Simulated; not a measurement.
# Na3HfO: one candidate of a structure search, part 2 of 3

Where does this trial cell of Na3HfO go when cell and atoms are let free?

DFT PBE, scalar-relativistic, plane waves, PAW. Earlier steps stand in the parts before.

## (3) A loose first relaxation

input.yaml

```yaml
crystal:
  lattice:
    - [4.54644499, 0.0, 0.0]
    - [0.0, 4.54644499, 0.0]
    - [0.0, 0.0, 4.54644499]
  atoms:
    - { symbol: Na, position: [0.5, 0.0, 0.5] }
    - { symbol: Na, position: [0.0, 0.5, 0.5] }
    - { symbol: Na, position: [0.5, 0.5, 0.0] }
    - { symbol: Hf, position: [0.0, 0.0, 0.0] }
    - { symbol: O, position: [0.5, 0.5, 0.5] }
basis:
  ecutwfc: 420
kpoints:
  mp_grid: { grid: [4, 4, 4] }
hamiltonian:
  xc: pbe
scf:
  occupations: { method: gaussian, width: 0.1 }
  lower_state_search: "off"
output:
  forces: true
  stress: true
  eigenvalues: true
relax:
  adjacent_minimum: "off"
  f_tol: 0.04
  max_steps: 70
  cell: { stress_tol: 0.4 }
```

The run is started by

```sh
dft run input.yaml --threads 1 --pin off --max-ram 2560MiB --backend cpu --events-out ev --progress --plain --runs-dir out
```

Output:

```text
Warning: RAYON_NUM_THREADS=1 ignored (pool sized by the plan → 1); use --threads N
Engine: dft, aarch64-unknown-linux-gnu
Pseudopotentials: kind: paw
Pseudopotential: Na, paw, valence charge 9, recommended cutoff 420 eV (normal), Na.paw
Pseudopotential: Hf, paw, valence charge 26, recommended cutoff 420 eV (normal), Hf.paw
Pseudopotential: O, paw, valence charge 6, recommended cutoff 420 eV (normal), O.paw
Functional definition: PBE
  parameter kappa = 0.804
  parameter beta = 0.06672455060314922
  exchange = pbe_x(kappa = kappa, mu = beta*pi^2/3)
  correlation = pbe_c(beta = beta)
Crystal: 5 atoms, lattice volume = 93.976 Å³
Basis set: ecut = 420 eV, 1839 PW (Γ), exchange–correlation on 64×64×64 points (8 copies of the dense FFT grid, shifted against one another)
Bands: 36, of which v1, the nominal top of the filled ones, is band 30 counted from 1 (29 counted from 0)
Symmetry: 48 space group operations
Space group: Pm-3m (ITA 221), of the structure as read, at distance tolerance 4.5e-5 Å
k-points: 10 of 64
Non-local potential: Na, projectors of the file, l = 0: 3, l = 1: 2, l = 2: 1
Non-local potential: Hf, projectors of the file, l = 0: 3, l = 1: 2, l = 2: 2, l = 3: 3
Non-local potential: O, projectors of the file, l = 0: 2, l = 1: 2, l = 2: 1
PAW form: soft (Blöchl's): semilocal exchange-correlation on the pseudo side does not see the compensation charge
PAW one-centre angular grid: Na, 110 points (default); XC on 64 Gauss nodes
PAW one-centre angular grid: Hf, 590 points (default); XC on 64 Gauss nodes
PAW one-centre angular grid: O, 110 points (default); XC on 64 Gauss nodes
Initial density: superposition of atomic densities (neutral atoms: chi_scale 0, normalization atom), corrected by the library's trained network
Initial wavefunctions: pseudopotential atomic-orbital guess
Functional: x = pbe(κ = 0.804, μ = 0.2195149727645171), c = pbe(β = 0.06672455060314922)
SCF iter   1: F=—  HF=-20744.044343 eV  |F-HF|=—  |Δ(HF+E_count)|=         —  Δρ=1.36e-2  dr2=3.24e-1  ethr=1.77e-3  ⟨swp⟩=4.9  Hψ=1171  notcnv=0
preconditioner: auto → Resta (q_TF=auto, 2.525 Å⁻¹)  ε∞=3.5  [insulator: Δε(μ)=0.146 eV  Ē_g=16.177 eV  σ=0.100 eV  W_gap=0.52  n_scr=26 (ndim 8)  ℏωp=25.7 eV  f_vac=0.000  D(μ)=7.84/eV (n_scr^D=80)  ε∞_Penn≈3.5]
SCF iter   2: F=—  HF=-20744.015600 eV  |F-HF|=—  |Δ(HF+E_count)|=   2.87e-2  Δρ=5.78e-3  dr2=7.03e-2  ethr=5.49e-4  ⟨swp⟩=1.1  Hψ=442  notcnv=0
SCF iter   3: F=—  HF=-20744.006568 eV  |F-HF|=—  |Δ(HF+E_count)|=   9.03e-3  Δρ=6.10e-4  dr2=1.10e-3  ethr=1.19e-4  ⟨swp⟩=1.8  Hψ=364  notcnv=0  defer=3
SCF iter   4: F=—  HF=-20744.006576 eV  |F-HF|=—  |Δ(HF+E_count)|=   8.08e-6  Δρ=3.44e-4  dr2=9.55e-5  ethr=1.86e-6  ⟨swp⟩=2.0  Hψ=643  notcnv=0  defer=3
SCF iter   5: F=—  HF=-20744.006501 eV  |F-HF|=—  |Δ(HF+E_count)|=   7.43e-5  Δρ=1.42e-4  dr2=1.95e-5  ethr=1.62e-7  ⟨swp⟩=2.0  Hψ=642  notcnv=0  defer=3
SCF iter   6: F=—  HF=-20744.005173 eV  |F-HF|=—  |Δ(HF+E_count)|=   1.33e-3  Δρ=2.79e-5  dr2=8.63e-7  ethr=3.31e-8  ⟨swp⟩=2.0  Hψ=632  notcnv=0  defer=3
SCF iter   7: F=-20744.005173 eV  HF=-20744.005173 eV  |F-HF|=1.01e-8  |Δ(HF+E_count)|=   2.32e-7  Δρ=7.58e-6  dr2=3.52e-8  ethr=1.69e-10  ⟨swp⟩=8.0  Hψ=1401  notcnv=0
SCF 1 converged in 7 iterations: F = -20744.005173 eV  dr2 = 3.52e-8
relax step   1: F+E_penalty+E_count = -20744.00517318 eV  Δ(F+E_penalty+E_count) = +0.000e0 eV  max|allowed force component| = 4.281e-29 eV/Å  Δτ_max = 0.0000 Å  P = +5.375 GPa  Ω = 93.976 Å³  (7 SCF iters, dr2 threshold 1.00e-7 eV, accepted)
Crystal: 5 atoms, lattice volume = 102.017 Å³
Basis set: ecut = 420 eV, 1935 PW (Γ), exchange–correlation on 64×64×64 points (8 copies of the dense FFT grid, shifted against one another)
Initial density: handed on by an earlier stage of this run
Initial wavefunctions: those handed on with the density
iter 1 solved again at ethr=1.12e-4 eV; its pass at ethr=3.10e-3 eV (dr2=6.58e-2 eV) is discarded
SCF iter   1: F=—  HF=-20744.177821 eV  |F-HF|=—  |Δ(HF+E_count)|=         —  Δρ=5.63e-3  dr2=6.49e-2  ethr=1.12e-4  ⟨swp⟩=1.0  Hψ=1624  notcnv=0
preconditioner: auto → Kerker (q_TF=auto, 2.490 Å⁻¹)  [metal: Δε(μ)=0.101 eV  Ē_g=16.135 eV  σ=0.100 eV  W_gap=0.49  n_scr=26 (ndim 8)  ℏωp=24.7 eV  f_vac=0.000  D(μ)=8.75/eV (n_scr^D=92)]
SCF iter   2: F=—  HF=-20744.172170 eV  |F-HF|=—  |Δ(HF+E_count)|=   5.65e-3  Δρ=2.87e-3  dr2=2.10e-2  ethr=1.10e-4  ⟨swp⟩=1.0  Hψ=360  notcnv=0
SCF iter   3: F=—  HF=-20744.170588 eV  |F-HF|=—  |Δ(HF+E_count)|=   1.58e-3  Δρ=9.20e-4  dr2=1.12e-3  ethr=3.56e-5  ⟨swp⟩=2.0  Hψ=476  notcnv=0
SCF iter   4: F=—  HF=-20744.169482 eV  |F-HF|=—  |Δ(HF+E_count)|=   1.11e-3  Δρ=6.00e-4  dr2=6.74e-4  ethr=1.90e-6  ⟨swp⟩=2.0  Hψ=655  notcnv=0
SCF iter   5: F=—  HF=-20744.169380 eV  |F-HF|=—  |Δ(HF+E_count)|=   1.02e-4  Δρ=2.18e-4  dr2=7.95e-5  ethr=1.14e-6  ⟨swp⟩=2.0  Hψ=493  notcnv=0
SCF iter   6: F=—  HF=-20744.168056 eV  |F-HF|=—  |Δ(HF+E_count)|=   1.32e-3  Δρ=9.72e-5  dr2=1.06e-5  ethr=1.35e-7  ⟨swp⟩=2.0  Hψ=656  notcnv=0
SCF iter   7: F=—  HF=-20744.168055 eV  |F-HF|=—  |Δ(HF+E_count)|=   7.49e-7  Δρ=2.50e-5  dr2=5.83e-7  ethr=1.80e-8  ⟨swp⟩=2.0  Hψ=492  notcnv=0
SCF iter   8: F=-20744.168055 eV  HF=-20744.168055 eV  |F-HF|=8.50e-8  |Δ(HF+E_count)|=   2.39e-7  Δρ=1.13e-5  dr2=1.16e-7  ethr=8.47e-10  ⟨swp⟩=5.5  Hψ=1448  notcnv=0
SCF 2 converged in 8 iterations: F = -20744.168055 eV  dr2 = 1.16e-7
relax step   2: F+E_penalty+E_count = -20744.16805469 eV  Δ(F+E_penalty+E_count) = -1.629e-1 eV  max|allowed force component| = 7.488e-30 eV/Å  Δτ_max = 0.0000 Å  P = +1.603 GPa  Ω = 102.017 Å³  energy of the carried Pulay correction = -6.482e-3 eV  (8 SCF iters, dr2 threshold 5.00e-7 eV, accepted)
Crystal: 5 atoms, lattice volume = 105.863 Å³
Basis set: ecut = 420 eV, 2103 PW (Γ), exchange–correlation on 64×64×64 points (8 copies of the dense FFT grid, shifted against one another)
iter 1 solved again at ethr=2.63e-5 eV; its pass at ethr=3.10e-3 eV (dr2=1.55e-2 eV) is discarded
SCF iter   1: F=—  HF=-20744.189635 eV  |F-HF|=—  |Δ(HF+E_count)|=         —  Δρ=2.77e-3  dr2=1.54e-2  ethr=2.63e-5  ⟨swp⟩=1.6  Hψ=1650  notcnv=0
preconditioner: auto → Kerker (q_TF=auto, 2.475 Å⁻¹)  [metal: Δε(μ)=0.090 eV  Ē_g=16.062 eV  σ=0.100 eV  W_gap=0.44  n_scr=26 (ndim 8)  ℏωp=24.2 eV  f_vac=0.000  D(μ)=8.77/eV (n_scr^D=92)]
SCF iter   2: F=—  HF=-20744.188313 eV  |F-HF|=—  |Δ(HF+E_count)|=   1.32e-3  Δρ=1.35e-3  dr2=4.49e-3  ethr=2.60e-5  ⟨swp⟩=1.0  Hψ=360  notcnv=0
SCF iter   3: F=—  HF=-20744.187972 eV  |F-HF|=—  |Δ(HF+E_count)|=   3.41e-4  Δρ=3.84e-4  dr2=1.93e-4  ethr=7.62e-6  ⟨swp⟩=2.0  Hψ=489  notcnv=0
SCF iter   4: F=—  HF=-20744.187770 eV  |F-HF|=—  |Δ(HF+E_count)|=   2.03e-4  Δρ=2.52e-4  dr2=1.20e-4  ethr=3.27e-7  ⟨swp⟩=2.1  Hψ=682  notcnv=0
SCF iter   5: F=—  HF=-20744.186539 eV  |F-HF|=—  |Δ(HF+E_count)|=   1.23e-3  Δρ=9.41e-5  dr2=1.48e-5  ethr=2.03e-7  ⟨swp⟩=2.0  Hψ=523  notcnv=0
SCF iter   6: F=—  HF=-20744.186534 eV  |F-HF|=—  |Δ(HF+E_count)|=   4.92e-6  Δρ=3.78e-5  dr2=1.61e-6  ethr=2.50e-8  ⟨swp⟩=2.0  Hψ=655  notcnv=0
SCF iter   7: F=—  HF=-20744.186534 eV  |F-HF|=—  |Δ(HF+E_count)|=   1.80e-7  Δρ=1.36e-5  dr2=1.90e-7  ethr=8.47e-10  ⟨swp⟩=5.7  Hψ=1508  notcnv=0
SCF iter   8: F=-20744.186534 eV  HF=-20744.186534 eV  |F-HF|=2.37e-8  |Δ(HF+E_count)|=   1.09e-7  Δρ=4.20e-6  dr2=1.99e-8  ethr=3.22e-10  ⟨swp⟩=4.5  Hψ=1329  notcnv=0
SCF 3 converged in 8 iterations: F = -20744.186534 eV  dr2 = 1.99e-8
relax step   3: F+E_penalty+E_count = -20744.18653364 eV  Δ(F+E_penalty+E_count) = -1.848e-2 eV  max|allowed force component| = 1.064e-29 eV/Å  Δτ_max = 0.0000 Å  P = +0.216 GPa  Ω = 105.863 Å³  energy of the carried Pulay correction = -9.399e-3 eV  (8 SCF iters, dr2 threshold 5.00e-7 eV, accepted)
Initial wavefunctions: pseudopotential atomic-orbital guess (no wavefunctions were taken with the density)
iter 1 solved again at ethr=2.42e-7 eV; its pass at ethr=3.10e-3 eV (dr2=1.43e-4 eV) is discarded
SCF iter   1: F=—  HF=-20744.200949 eV  |F-HF|=—  |Δ(HF+E_count)|=         —  Δρ=9.12e-4  dr2=1.38e-4  ethr=2.42e-7  ⟨swp⟩=3.0  Hψ=2030  notcnv=0
preconditioner: auto → Kerker (q_TF=auto, 2.475 Å⁻¹)  [metal: Δε(μ)=0.090 eV  Ē_g=16.054 eV  σ=0.100 eV  W_gap=0.44  n_scr=26 (ndim 8)  ℏωp=24.2 eV  f_vac=0.000  D(μ)=8.71/eV (n_scr^D=92)]
SCF iter   2: F=—  HF=-20744.204027 eV  |F-HF|=—  |Δ(HF+E_count)|=   3.08e-3  Δρ=4.33e-4  dr2=1.57e-5  ethr=2.34e-7  ⟨swp⟩=2.0  Hψ=484  notcnv=0
SCF iter   3: F=—  HF=-20744.203875 eV  |F-HF|=—  |Δ(HF+E_count)|=   1.52e-4  Δρ=9.13e-5  dr2=2.38e-6  ethr=2.66e-8  ⟨swp⟩=2.0  Hψ=646  notcnv=0
SCF iter   4: F=—  HF=-20744.203905 eV  |F-HF|=—  |Δ(HF+E_count)|=   3.02e-5  Δρ=3.19e-5  dr2=3.12e-7  ethr=4.04e-9  ⟨swp⟩=2.0  Hψ=655  notcnv=0
SCF iter   5: F=—  HF=-20744.203908 eV  |F-HF|=—  |Δ(HF+E_count)|=   3.00e-6  Δρ=5.17e-6  dr2=5.17e-8  ethr=5.30e-10  ⟨swp⟩=2.0  Hψ=655  notcnv=0
SCF iter   6: F=—  HF=-20744.203909 eV  |F-HF|=—  |Δ(HF+E_count)|=   4.47e-8  Δρ=2.30e-6  dr2=1.09e-8  ethr=8.77e-11  ⟨swp⟩=1.2  Hψ=362  notcnv=0
SCF iter   7: F=-20744.203909 eV  HF=-20744.203909 eV  |F-HF|=5.17e-10  |Δ(HF+E_count)|=   1.71e-9  Δρ=1.34e-6  dr2=1.51e-9  ethr=5.42e-12  ⟨swp⟩=4.0  Hψ=1112  notcnv=0
SCF 4 converged in 7 iterations: F = -20744.203909 eV  dr2 = 1.51e-9
relax step   4: F+E_penalty+E_count = -20744.20390852 eV  Δ(F+E_penalty+E_count) = -1.737e-2 eV  max|allowed force component| = 1.260e-29 eV/Å  Δτ_max = 0.0000 Å  P = +0.463 GPa  Ω = 105.863 Å³  stress off target by 4.63e-1 GPa  SCF on the basis re-selected at this cell (its energy is not comparable with the rows above)  (7 SCF iters)
basis re-selected at this cell: Δ(F+E_penalty+E_count) = -1.737e-2 eV, ΔP = +0.246 GPa vs the last step (what re-selecting the basis moved, of the pressure what is left beyond the Pulay correction that the steps carried, after the strain that the cell walked since its last selection, with what the two solves' SCF thresholds leave and, on support functions, any second-order correction that the steps lacked; it is no measure of the basis error at this ecutwfc). This SCF's stress stands 4.63e-1 GPa from its target on what of the cell is left free (relax.cell.stress_tol is 4.00e-1 GPa) and its largest allowed force component is 1.26e-29 eV/Å (relax.f_tol is 4.00e-2 eV/Å): not within both, so this SCF does not close the relaxation
Crystal: 5 atoms, lattice volume = 107.206 Å³
iter 1 solved again at ethr=3.30e-6 eV; its pass at ethr=3.10e-3 eV (dr2=1.94e-3 eV) is discarded
SCF iter   1: F=—  HF=-20744.206397 eV  |F-HF|=—  |Δ(HF+E_count)|=         —  Δρ=1.00e-3  dr2=1.97e-3  ethr=3.30e-6  ⟨swp⟩=2.0  Hψ=1556  notcnv=0
preconditioner: auto → Kerker (q_TF=auto, 2.470 Å⁻¹)  [metal: Δε(μ)=0.087 eV  Ē_g=16.040 eV  σ=0.100 eV  W_gap=0.43  n_scr=26 (ndim 8)  ℏωp=24.1 eV  f_vac=0.000  D(μ)=8.75/eV (n_scr^D=92)]
SCF iter   2: F=—  HF=-20744.206232 eV  |F-HF|=—  |Δ(HF+E_count)|=   1.64e-4  Δρ=4.77e-4  dr2=5.44e-4  ethr=3.30e-6  ⟨swp⟩=1.0  Hψ=360  notcnv=0
SCF iter   3: F=—  HF=-20744.206173 eV  |F-HF|=—  |Δ(HF+E_count)|=   5.90e-5  Δρ=1.03e-4  dr2=1.97e-5  ethr=9.22e-7  ⟨swp⟩=1.8  Hψ=376  notcnv=0
SCF iter   4: F=—  HF=-20744.205046 eV  |F-HF|=—  |Δ(HF+E_count)|=   1.13e-3  Δρ=5.24e-5  dr2=3.50e-6  ethr=3.34e-8  ⟨swp⟩=2.0  Hψ=652  notcnv=0
SCF iter   5: F=—  HF=-20744.205045 eV  |F-HF|=—  |Δ(HF+E_count)|=   6.08e-7  Δρ=2.33e-5  dr2=8.18e-7  ethr=5.93e-9  ⟨swp⟩=2.0  Hψ=647  notcnv=0
SCF iter   6: F=-20744.205045 eV  HF=-20744.205045 eV  |F-HF|=1.56e-7  |Δ(HF+E_count)|=   3.75e-7  Δρ=1.22e-5  dr2=1.59e-7  ethr=8.47e-10  ⟨swp⟩=4.3  Hψ=1214  notcnv=0
SCF 5 converged in 6 iterations: F = -20744.205045 eV  dr2 = 1.59e-7
relax step   5: F+E_penalty+E_count = -20744.20504477 eV  Δ(F+E_penalty+E_count) = -1.136e-3 eV  max|allowed force component| = 1.707e-29 eV/Å  Δτ_max = 0.0000 Å  P = +0.064 GPa  Ω = 107.206 Å³  energy of the carried Pulay correction = -1.050e-3 eV  (6 SCF iters, dr2 threshold 5.00e-7 eV, accepted)
iter 1 solved again at ethr=1.06e-8 eV; its pass at ethr=3.10e-3 eV (dr2=6.26e-6 eV) is discarded
SCF iter   1: F=—  HF=-20744.205557 eV  |F-HF|=—  |Δ(HF+E_count)|=         —  Δρ=3.42e-4  dr2=3.89e-6  ethr=1.06e-8  ⟨swp⟩=3.1  Hψ=2226  notcnv=0
preconditioner: auto → Kerker (q_TF=auto, 2.470 Å⁻¹)  [metal: Δε(μ)=0.087 eV  Ē_g=16.038 eV  σ=0.100 eV  W_gap=0.42  n_scr=26 (ndim 8)  ℏωp=24.1 eV  f_vac=0.000  D(μ)=8.72/eV (n_scr^D=92)]
SCF iter   2: F=—  HF=-20744.205632 eV  |F-HF|=—  |Δ(HF+E_count)|=   7.55e-5  Δρ=1.73e-4  dr2=9.11e-7  ethr=6.59e-9  ⟨swp⟩=2.0  Hψ=647  notcnv=0
SCF iter   3: F=—  HF=-20744.205972 eV  |F-HF|=—  |Δ(HF+E_count)|=   3.40e-4  Δρ=4.87e-5  dr2=1.15e-7  ethr=1.54e-9  ⟨swp⟩=2.0  Hψ=585  notcnv=0
SCF iter   4: F=—  HF=-20744.206001 eV  |F-HF|=—  |Δ(HF+E_count)|=   2.89e-5  Δρ=3.07e-6  dr2=2.17e-8  ethr=1.94e-10  ⟨swp⟩=2.0  Hψ=586  notcnv=0
SCF iter   5: F=—  HF=-20744.206001 eV  |F-HF|=—  |Δ(HF+E_count)|=   3.12e-9  Δρ=2.07e-6  dr2=9.52e-9  ethr=3.67e-11  ⟨swp⟩=2.0  Hψ=647  notcnv=0
SCF iter   6: F=-20744.206001 eV  HF=-20744.206001 eV  |F-HF|=2.98e-10  |Δ(HF+E_count)|=  3.71e-10  Δρ=1.19e-6  dr2=2.11e-9  ethr=5.42e-12  ⟨swp⟩=2.3  Hψ=1169  notcnv=0
SCF 6 converged in 6 iterations: F = -20744.206001 eV  dr2 = 2.11e-9
relax step   6: F+E_penalty+E_count = -20744.20600075 eV  Δ(F+E_penalty+E_count) = -9.560e-4 eV  max|allowed force component| = 9.348e-30 eV/Å  Δτ_max = 0.0000 Å  P = +0.066 GPa  Ω = 107.206 Å³  stress off target by 6.64e-2 GPa  SCF on the basis re-selected at this cell (its energy is not comparable with the rows above)  (6 SCF iters)
basis re-selected at this cell: Δ(F+E_penalty+E_count) = -9.560e-4 eV, ΔP = +0.003 GPa vs the last step (what re-selecting the basis moved, of the pressure what is left beyond the Pulay correction that the steps carried, after the strain that the cell walked since its last selection, with what the two solves' SCF thresholds leave and, on support functions, any second-order correction that the steps lacked; it is no measure of the basis error at this ecutwfc). This SCF's stress stands 6.64e-2 GPa from its target on what of the cell is left free (relax.cell.stress_tol is 4.00e-1 GPa) and its largest allowed force component is 9.35e-30 eV/Å (relax.f_tol is 4.00e-2 eV/Å): within both
SCF converged after 6 iterations
Free energy (F): -20744.206001 eV
Harris-Foulkes:  -20744.206001 eV  (|F-HF|=2.98e-10)
Internal energy: -20744.162401 eV  (E = F + TS)
E sigma→0 (E₀):  -20744.184201 eV
Entropy (-TS):   -0.043600 eV (-8.720 meV/atom)
Fermi energy:    6.497258 eV
--- Per-component energies (eV) ---
  E_band       = -899.742803
  E_kinetic    = 956.614985
  E_local      = -10805.549786  (includes V_loc(G=0)·N_el)
  E_nonlocal   = -850.519914
  E_hartree    = 4518.296614
  E_xc         = -488.116003
  E_vxc        = -506.706848  (∫ρ·V_xc dr)
  E_paw        = -7873.277797  (= ΣΔE_a)
  E_vpaw       = 1269.823375  (= ΣTr[D̂ρ^β])
  E_aug_tail   = 0.002452  (compensation charges beyond the density's cutoff)
  E_ewald      = -6201.612952
  E_smearing   = -0.043600  (= −TS)
  E_closure    = -0.000000  (closes the sum)
  Σ components = -20744.206001   (vs F -20744.206001, Δ=0.00e0)
--- Forces (eV/Å), atoms counted from 1 ---
  atom   1  Na     0.00000000    -0.00000000     0.00000000
  atom   2  Na    -0.00000000    -0.00000000    -0.00000000
  atom   3  Na     0.00000000     0.00000000    -0.00000000
  atom   4  Hf    -0.00000000     0.00000000     0.00000000
  atom   5  O     -0.00000000     0.00000000     0.00000000
  max |Σ_I F_I| component: 1.64e-29 eV/Å
--- Stress (GPa, compression-positive) ---
        0.066419       0.000000       0.000000
        0.000000       0.066419       0.000000
        0.000000       0.000000       0.066419
  P = ⅓ Tr σ = 0.0664 GPa (0.664 kbar)
--- Band table (eV; the first three rows and the last of 10) ---
  k-point 0: bands = ["-57.0217", "-44.7208", "-44.7119", "-44.7119", "-25.6066", "-25.6066", "-25.6066", "-16.7193", "-16.7193", "-16.7193", "-16.6981", "-16.6981", "-16.6981", "-16.5351", "-16.5351", "-16.5351", "-9.6662", "-7.0314", "-6.9956", "-6.9956", "-6.9956", "-6.9643", "-6.9643", "-6.9643", "2.5335", "4.6164", "4.6164", "4.6164", "5.9487", "5.9487", "7.3667", "7.3667", "7.3667", "10.2312", "10.2312", "10.2312"]
  k-point 1: bands = ["-57.0217", "-44.7196", "-44.7130", "-44.7119", "-25.6081", "-25.6064", "-25.6064", "-16.7172", "-16.7156", "-16.7156", "-16.7002", "-16.7002", "-16.6990", "-16.5473", "-16.5370", "-16.5370", "-9.6348", "-7.0314", "-6.9957", "-6.9955", "-6.9955", "-6.9648", "-6.9642", "-6.9642", "2.6923", "4.6040", "4.6040", "4.6923", "6.0410", "6.2157", "7.2844", "7.2844", "7.4040", "8.6506", "10.3117", "10.3117"]
  k-point 2: bands = ["-57.0217", "-44.7178", "-44.7148", "-44.7119", "-25.6095", "-25.6063", "-25.6063", "-16.7147", "-16.7097", "-16.7097", "-16.7044", "-16.7044", "-16.6999", "-16.5600", "-16.5389", "-16.5389", "-9.6033", "-7.0315", "-6.9959", "-6.9954", "-6.9954", "-6.9652", "-6.9641", "-6.9641", "2.7906", "4.5906", "4.5906", "5.3981", "5.8834", "6.1385", "7.2142", "7.2142", "7.4422", "7.5969", "10.3575", "10.3575"]
  k-point 9: bands = ["-57.0216", "-44.7148", "-44.7148", "-44.7148", "-25.6096", "-25.6096", "-25.6096", "-16.7382", "-16.7382", "-16.7382", "-16.6731", "-16.6731", "-16.6731", "-16.6650", "-16.5057", "-16.5057", "-9.4846", "-7.0315", "-6.9952", "-6.9952", "-6.9952", "-6.9649", "-6.9649", "-6.9649", "4.0746", "4.0746", "4.0746", "5.8766", "6.8869", "6.8869", "6.8869", "7.2668", "7.2668", "7.2668", "7.8423", "7.8423"]
--- Relaxed structure (4 steps of the walk, 4 accepted, 2 SCFs on fresh bases) ---
  F+E_penalty+E_count = -20744.20600075 eV   max|allowed force component| = 9.348e-30 eV/Å   (the final SCF, on the basis selected at the relaxed cell)
  cell:  # Å, volume = 107.2055 Å³
    - [4.75049720346171, 2.8257003402806476e-33, 2.1827206036388667e-33]
    - [2.568909681029016e-33, 4.75049720346171, 3.209883240645393e-35]
    - [1.6691392851356043e-33, 3.209883240645393e-35, 4.75049720346171]
  atoms:
    - { symbol: Na, position: [0.5, -1.2355358270670316e-36, 0.5] }
    - { symbol: Na, position: [2.188663465166749e-35, 0.5, 0.5] }
    - { symbol: Na, position: [0.5, 0.5, -8.825255907743432e-37] }
    - { symbol: Hf, position: [2.1886634651670243e-35, 5.82466889922309e-36, -2.6475767723575477e-36] }
    - { symbol: O, position: [0.5, 0.5, 0.5] }
```

Wall time 15 s (1 thread of Arm Neoverse V1, shared host); peak memory 0.36 GiB.

The steps of the relaxation:

```csv
step,energy from step 1 (eV/cell),largest force component (eV/Å),pressure (GPa),volume (Å³)
1,0.0000,0.0000,5.38,93.98
2,-0.1629,0.0000,1.60,102.02
3,-0.1814,0.0000,0.22,105.86
4,-0.1987,0.0000,0.46,105.86
5,-0.1999,0.0000,0.06,107.21
6,-0.2008,0.0000,0.07,107.21
```

Step 1 is the start. Steps 4, 6 each repeat the geometry before them on a plane-wave basis chosen anew, so the energy can jump there without any move.

|  | before | after | change |
| --- | --- | --- | --- |
| a (Å) | 4.546 | 4.750 | +4.5 % |
| b (Å) | 4.546 | 4.750 | +4.5 % |
| c (Å) | 4.546 | 4.750 | +4.5 % |
| volume (Å³/atom) | 18.80 | 21.44 | +14.1 % |
| shortest distance (Å) | 2.273 | 2.375 | +4.5 % |
| space group (0.01 Å) | Pm-3m | Pm-3m | same |

Forces and stress were held to the start's 48 operations: a distortion of lower symmetry was not tested.

(Part 2 of 3 ends here.)
